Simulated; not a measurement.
# AlAsH (quartet): one geometry, many settings

Aim: run AlAsH (quartet) at one geometry under a spread of methods and options, and see what each costs and gives.

Method: the settings change from run to run; program: unnamed code, Gaussian basis.

25 further runs of the same task are left out: 4 for a known fault of the program, 12 that didn't finish, 9 set aside as unsound or not needed. Runs told in other sessions of the task aren't counted.

### 1 The geometry

The geometry is a PBE0/def2-TZVP stationary point (not a proven minimum) of the parent state, kept for this charge and spin. No spin-orbit coupling is included. The filled d shell of As may be among the frozen orbitals whatever the setting's name suggests.

3 atoms, charge 0, spin multiplicity 4.

Atoms are counted from 1 here; the program's logs count them from 0.

Bond lengths: Al1–As2 2.238 Å, Al1–H3 1.583 Å. Angles: As2–Al1–H3 180.0°.

### 2 NEVPT2(7,5)/cc-pVDZ

File in.yaml:

```yaml
crystal:
  periodic: [false, false, false]
  atoms:
    - {symbol: Al, position_ang: [0.000000, 0.000000, -0.218333]}
    - {symbol: As, position_ang: [0.000000, 0.000000, 2.020067]}
    - {symbol: H, position_ang: [0.000000, 0.000000, -1.801733]}
basis:
  gaussian: {orbitals: cc-pVDZ, fitting: {mean_field: def2-universal-jkfit}}
magnetization: {spin_polarized: false, initial_magnetization: 3}
correlation: {method: sc_nevpt2, electrons: valence, active_space: {window: {electrons: 7, orbitals: 5}}}
```

Launch:

```sh
$ dft run in.yaml --threads 1 --pin off --events-out ev --progress --plain --max-ram 2393MiB
```

The program printed:

```text
Functional definition: HF
  name "HF"
  cite "Fock, Z. Phys. 61, 126 (1930) doi:10.1007/BF01340294"
  parent pbe
  exchange = exact_x
  correlation = 0
412 factors; integrals over basis functions are off by at most 3.8e-1 eV
mean field evaluation 1: about -67389.8395 eV, gradient 6.5e0 eV
mean field evaluation 2: about -67390.2364 eV, gradient 2.5e0 eV
mean field evaluation 4: about -67390.2834 eV, gradient 1.9e-1 eV
mean field evaluation 8: about -67390.3783 eV, gradient 7.2e-1 eV
mean field evaluation 16: about -67390.9172 eV, gradient 2.7e-6 eV
mean field evaluation 32: about -67390.9025 eV, gradient 1.8e-6 eV
mean field -67390.91718687 eV, -2476.5705274133 hartree, gradient 2.7e-6 eV, S^2 3.750000; 11 other end points of the search recorded, 0 dependent functions left out
reference -67390.90254943 eV, -2476.5699894970 hartree; 25, 22 occupied and 25, 28 virtual orbitals, 412 factors
state -67390.92449768 eV, -2476.5707960804 hartree
state -67390.92449768 eV, -2476.5707960804 hartree; corrected -67394.43236119 eV, -2476.6997076868 hartree
Total energy: -67394.43236119 eV, -2476.6997076868 hartree
```

Wall time 7 s (1 thread of Arm Neoverse V1, shared host).

From the report: 10 determinants; active occupations 2.00, 2.00, 1.00, 1.00, 1.00.

### 3 MRCISD+Q(3,4)/cc-pVDZ

File in.yaml:

```yaml
crystal:
  periodic: [false, false, false]
  atoms:
    - {symbol: Al, position_ang: [0.000000, 0.000000, -0.218333]}
    - {symbol: As, position_ang: [0.000000, 0.000000, 2.020067]}
    - {symbol: H, position_ang: [0.000000, 0.000000, -1.801733]}
basis:
  gaussian: {orbitals: cc-pVDZ}
magnetization: {spin_polarized: false, initial_magnetization: 3}
correlation: {method: fic_mrcisd_q, electrons: outside_noble_gas, active_space: {window: {electrons: 3, orbitals: 4}}}
```

Launched as before.

The program printed, shortened:

```text
Functional definition: HF
  name "HF"
  cite "Fock, Z. Phys. 61, 126 (1930) doi:10.1007/BF01340294"
  parent pbe
[...]
553 factors; integrals over basis functions are off by at most 1.0e-3 eV
[...]
mean field -67390.91855340 eV, -2476.5705776324 hartree, gradient 3.1e-6 eV, S^2 3.750000; 11 other end points of the search recorded, 0 dependent functions left out
reference -67390.90395530 eV, -2476.5700411621 hartree; 25, 22 occupied and 25, 28 virtual orbitals, 553 factors
state -67390.91855340 eV, -2476.5705776324 hartree
contracted CI cycle   1: correlation 0.00000000 eV, 0.0000000000 hartree, residual 1.29e1 eV
contracted CI cycle   2: correlation -3.67416928 eV, -0.1350232306 hartree, residual 1.77e0 eV
contracted CI cycle   3: correlation -3.76461964 eV, -0.1383472199 hartree, residual 4.82e-1 eV
contracted CI cycle   4: correlation -3.77176566 eV, -0.1386098312 hartree, residual 1.71e-1 eV
contracted CI cycle   5: correlation -3.77291945 eV, -0.1386522326 hartree, residual 7.59e-2 eV
contracted CI cycle   6: correlation -3.77316830 eV, -0.1386613774 hartree, residual 3.98e-2 eV
contracted CI cycle   7: correlation -3.77322661 eV, -0.1386635202 hartree, residual 1.97e-2 eV
contracted CI cycle   8: correlation -3.77323776 eV, -0.1386639302 hartree, residual 7.59e-3 eV
contracted CI cycle   9: correlation -3.77323923 eV, -0.1386639841 hartree, residual 2.42e-3 eV
contracted CI cycle  10: correlation -3.77323939 eV, -0.1386639899 hartree, residual 8.09e-4 eV
state -67390.91855340 eV, -2476.5705776324 hartree; corrected -67395.08555759 eV, -2476.7237122117 hartree
WARN: 1 active orbitals are nearly empty or full. The corrections depend on them more than the energy does, and are more stable in an active space without them
Total energy: -67395.08555759 eV, -2476.7237122117 hartree
```

It took 8 s on 1 thread of Arm Neoverse V1, shared host.

From the report: 4 determinants; active occupations 1.00, 1.00, 1.00, 0.00. The report marks this result as in doubt.

### 4 CCSD(T) on UHF/cc-pVDZ

File in.yaml:

```yaml
crystal:
  periodic: [false, false, false]
  atoms:
    - {symbol: Al, position_ang: [0.000000, 0.000000, -0.218333]}
    - {symbol: As, position_ang: [0.000000, 0.000000, 2.020067]}
    - {symbol: H, position_ang: [0.000000, 0.000000, -1.801733]}
basis:
  gaussian: {orbitals: cc-pVDZ}
magnetization: {spin_polarized: true, initial_magnetization: 3}
correlation: {method: ccsd_t, electrons: outside_noble_gas}
scf: {lower_state_search: off}
```

The command is unchanged.

The program printed, shortened:

```text
Functional definition: HF
  name "HF"
  cite "Fock, Z. Phys. 61, 126 (1930) doi:10.1007/BF01340294"
  parent pbe
[...]
553 factors; integrals over basis functions are off by at most 1.0e-3 eV
[...]
mean field -67391.11587222 eV, -2476.5778289651 hartree, gradient 1.5e-6 eV, S^2 3.790809; 0 other end points of the search recorded, 0 dependent functions left out
19 core orbitals not correlated: weight in the atoms' cores, before any rotation towards them, 1.000 or more for the frozen orbitals, at most 0.000 for the correlated occupied ones
reference -67391.11587222 eV, -2476.5778289651 hartree; 6, 3 occupied and 25, 28 virtual orbitals, 553 factors
second order -3.04512520 eV of doubles, -0.00000000 eV of singles
cycle   1  -3.61979589 eV  change   -5.7e-1 eV  update   6.9e-2
[...]
cycle  11  -3.88361965 eV  change   -8.3e-8 eV  update   9.3e-6
perturbative correction -0.10958106 eV, -0.0040270296 hartree
Total energy: -67395.10907293 eV, -2476.7245763846 hartree
Checks for a lower state left out: stability, starts, cluster_reference, orbital_swaps, neighbouring_geometries, increment
```

Wall time 1.6 s (1 thread of Arm Neoverse V1, shared host).

From the report: ⟨S²⟩ of the determinant 3.791 (pure quartet: 3.75); correlation -3.9932 eV; T1 0.020; largest double amplitude 0.06.

### 5 BCCD on ROHF/cc-pVDZ

File in.yaml:

```yaml
crystal:
  periodic: [false, false, false]
  atoms:
    - {symbol: Al, position_ang: [0.000000, 0.000000, -0.218333]}
    - {symbol: As, position_ang: [0.000000, 0.000000, 2.020067]}
    - {symbol: H, position_ang: [0.000000, 0.000000, -1.801733]}
basis:
  gaussian: {orbitals: cc-pVDZ}
magnetization: {spin_polarized: false, initial_magnetization: 3}
correlation: {method: bccd, electrons: valence, diis_vectors: 2}
```

Same command.

The program printed, shortened:

```text
Functional definition: HF
  name "HF"
  cite "Fock, Z. Phys. 61, 126 (1930) doi:10.1007/BF01340294"
  parent pbe
[...]
553 factors; integrals over basis functions are off by at most 1.0e-3 eV
[...]
mean field -67390.91855340 eV, -2476.5705776324 hartree, gradient 3.1e-6 eV, S^2 3.750000; 17 other end points of the search recorded, 0 dependent functions left out
[...]
determinant -67390.91855340 eV, -2476.5705776324 hartree, with singles and doubles -67395.40270851 eV, -2476.7353672931 hartree
determinant -67390.90395530 eV, -2476.5700411621 hartree, with singles and doubles -67395.42842153 eV, -2476.7363122291 hartree
determinant -67390.28496941 eV, -2476.5472938502 hartree, with singles and doubles -67394.97142564 eV, -2476.7195179400 hartree
determinant -67389.08332767 eV, -2476.5031343306 hartree, with singles and doubles -67393.70066110 eV, -2476.6728182045 hartree
[...]
determinant -67388.52263774 eV, -2476.4825293556 hartree, with singles and doubles -67393.37304808 eV, -2476.6607786480 hartree
determinant -67390.91855340 eV, -2476.5705776324 hartree, with singles and doubles -67395.42381142 eV, -2476.7361428107 hartree
determinant -67390.90395530 eV, -2476.5700411621 hartree, with singles and doubles -67395.42889550 eV, -2476.7363296472 hartree
determinant -67390.28496941 eV, -2476.5472938502 hartree, with singles and doubles -67394.97233623 eV, -2476.7195514034 hartree
14 core orbitals not correlated: weight in the atoms' cores, before any rotation towards them, 1.000 or more for the frozen orbitals, at most 0.000 for the correlated occupied ones
reference -67390.90395530 eV, -2476.5700411621 hartree; 11, 8 occupied and 25, 28 virtual orbitals, 553 factors
second order -3.64354109 eV of doubles, -0.11121580 eV of singles
cycle   1  -4.52598865 eV  change   -1.0e-3 eV  update   5.2e-3
[...]
cycle   9  -4.52258512 eV  change   -3.4e-6 eV  update   1.6e-5
Total energy: -67395.42654042 eV, -2476.7362430997 hartree
```

Run time: 18 s. Hardware: 1 thread of Arm Neoverse V1, shared host.

From the report: correlation -4.5226 eV; largest double amplitude 0.06.

### 6 CASSCF(9,8)/cc-pVDZ

in.yaml, as its differences from that of step 5:

```diff
@@ -7,4 +7,4 @@
 basis:
-  gaussian: {orbitals: cc-pVDZ}
+  gaussian: {orbitals: cc-pVDZ, fitting: {mean_field: def2-universal-jkfit}}
 magnetization: {spin_polarized: false, initial_magnetization: 3}
-correlation: {method: bccd, electrons: valence, diis_vectors: 2}
+correlation: {active_space: {window: {electrons: 9, orbitals: 8}}}
```

The command is unchanged.

The program printed:

```text
Functional definition: HF
  name "HF"
  cite "Fock, Z. Phys. 61, 126 (1930) doi:10.1007/BF01340294"
  parent pbe
  exchange = exact_x
  correlation = 0
412 factors; integrals over basis functions are off by at most 3.8e-1 eV
mean field evaluation 1: about -67389.8395 eV, gradient 6.5e0 eV
mean field evaluation 2: about -67390.2364 eV, gradient 2.5e0 eV
mean field evaluation 4: about -67390.2834 eV, gradient 1.9e-1 eV
mean field evaluation 8: about -67390.3783 eV, gradient 7.2e-1 eV
mean field evaluation 16: about -67390.9172 eV, gradient 2.7e-6 eV
mean field evaluation 32: about -67390.9025 eV, gradient 1.8e-6 eV
mean field -67390.91718687 eV, -2476.5705274133 hartree, gradient 2.7e-6 eV, S^2 3.750000; 11 other end points of the search recorded, 0 dependent functions left out
reference -67390.91718687 eV, -2476.5705274133 hartree; 25, 22 occupied and 25, 28 virtual orbitals, 412 factors
state -67391.84008608 eV, -2476.6044433337 hartree
Total energy: -67391.84008608 eV, -2476.6044433337 hartree
```

It took 15 s on 1 thread of Arm Neoverse V1, shared host.

From the report: 1,568 determinants; active occupations 1.99, 1.98, 1.96, 1.00, 1.00, 1.00, 0.05, 0.02.

### 7 BCCD(T)/cc-pVDZ

File in.yaml:

```yaml
crystal:
  periodic: [false, false, false]
  atoms:
    - {symbol: Al, position_ang: [0.000000, 0.000000, -0.218333]}
    - {symbol: As, position_ang: [0.000000, 0.000000, 2.020067]}
    - {symbol: H, position_ang: [0.000000, 0.000000, -1.801733]}
basis:
  gaussian: {orbitals: cc-pVDZ}
magnetization: {spin_polarized: true, initial_magnetization: 3}
hamiltonian: {xc: {name: r2SCAN}}
correlation: {method: bccd_t, electrons: outside_noble_gas}
output: {forces: true}
```

The command is unchanged.

The program printed, shortened:

```text
Functional definition: r2SCAN
  name "r2SCAN"
  cite "Furness, Kaplan, Ning, Perdew & Sun, J. Phys. Chem. Lett. 11, 8208 (2020) doi:10.1021/acs.jpclett.0c02405"
  cite "Furness, Kaplan, Ning, Perdew & Sun, J. Phys. Chem. Lett. 11, 9248 (2020) doi:10.1021/acs.jpclett.0c03077"
  parent r2scan
[...]
553 factors; integrals over basis functions are off by at most 1.0e-3 eV
[...]
mean field -67448.96326686 eV, -2478.7036815078 hartree, gradient 1.3e-6 eV, S^2 3.768227; 10 other end points of the search recorded, 0 dependent functions left out
19 core orbitals not correlated: weight in the atoms' cores, before any rotation towards them, 1.000 or more for the frozen orbitals, at most 0.000 for the correlated occupied ones
reference -67390.74266796 eV, -2476.5641139614 hartree; 6, 3 occupied and 25, 28 virtual orbitals, 553 factors
second order -3.19769367 eV of doubles, -0.12359161 eV of singles
cycle   1  -3.83335723 eV  change   -5.1e-1 eV  update   6.2e-2
[...]
cycle  15  -4.04650641 eV  change   -4.9e-8 eV  update   2.4e-7
perturbative correction -0.11359690 eV, -0.0041746092 hartree
[...]
Total energy: -67394.90277127 eV, -2476.7169949383 hartree
Atom 0 at     0.000000     0.000000    -0.218333 Å, force    -0.000000    -0.000000    -3.785629 eV/Å
Atom 1 at     0.000000     0.000000     2.020067 Å, force     0.000000     0.000000     3.713572 eV/Å
Atom 2 at     0.000000     0.000000    -1.801733 Å, force     0.000000    -0.000000     0.072057 eV/Å
Dipole moment:     0.000000     0.000000     0.201715 e Å
```

Run time: 35 s. Hardware: 1 thread of Arm Neoverse V1, shared host.

From the report: ⟨S²⟩ of the determinant 3.768 (pure quartet: 3.75); correlation -4.1601 eV; largest double amplitude 0.06.

### 8 All runs side by side

Where basis and cores are those of an earlier UCCSDT(Q)/cc-pVDZ run (-67395.1517 eV), and the records show the same count of frozen orbitals and kind of state, the miss against it is given; a blank cell means that this couldn't be shown. † marks a result that the program doubts.

```
                               level         correlated  functions  energy (eV)  from UCCSDT(Q) (meV)   time
                 NEVPT2(7,5)/cc-pVDZ            valence         50  -67394.4324                          7 s
             MRCISD+Q(3,4)/cc-pVDZ †  outside noble gas         50  -67395.0856                  66.2    8 s
              CCSD(T) on UHF/cc-pVDZ  outside noble gas         50  -67395.1091                  42.6  1.6 s
                BCCD on ROHF/cc-pVDZ            valence         50  -67395.4265                         18 s
                 CASSCF(9,8)/cc-pVDZ                            50  -67391.8401                3311.6   15 s
BCCD(T)/cc-pVDZ (on r2SCAN orbitals)  outside noble gas         50  -67394.9028                 248.9   35 s
```

### 9 Outcome

| quantity | value |
| --- | --- |
| runs | 6 |
| quickest | CCSD(T) on UHF/cc-pVDZ, 1.6 s |
| slowest | BCCD(T)/cc-pVDZ (on r2SCAN orbitals), 35 s |

What this shows: Total energies in different bases, with other cores or another treatment of relativity can't be set against each other. «valence» and «outside noble gas» are the program's key words; the logs give how many orbitals each freezes, and for Ga to Kr the 3d shell needn't follow the word's plain sense. BCCD(T)/cc-pVDZ (on r2SCAN orbitals) took 22 times as long as CCSD(T) on UHF/cc-pVDZ; the jobs differ in more than the method. Among the correlated runs with a miss given, it spans +43 to +249 meV. Hartree-Fock, CASSCF and CASCI lack dynamic correlation by design. Cores frozen from Kohn-Sham orbitals shift the total energy.
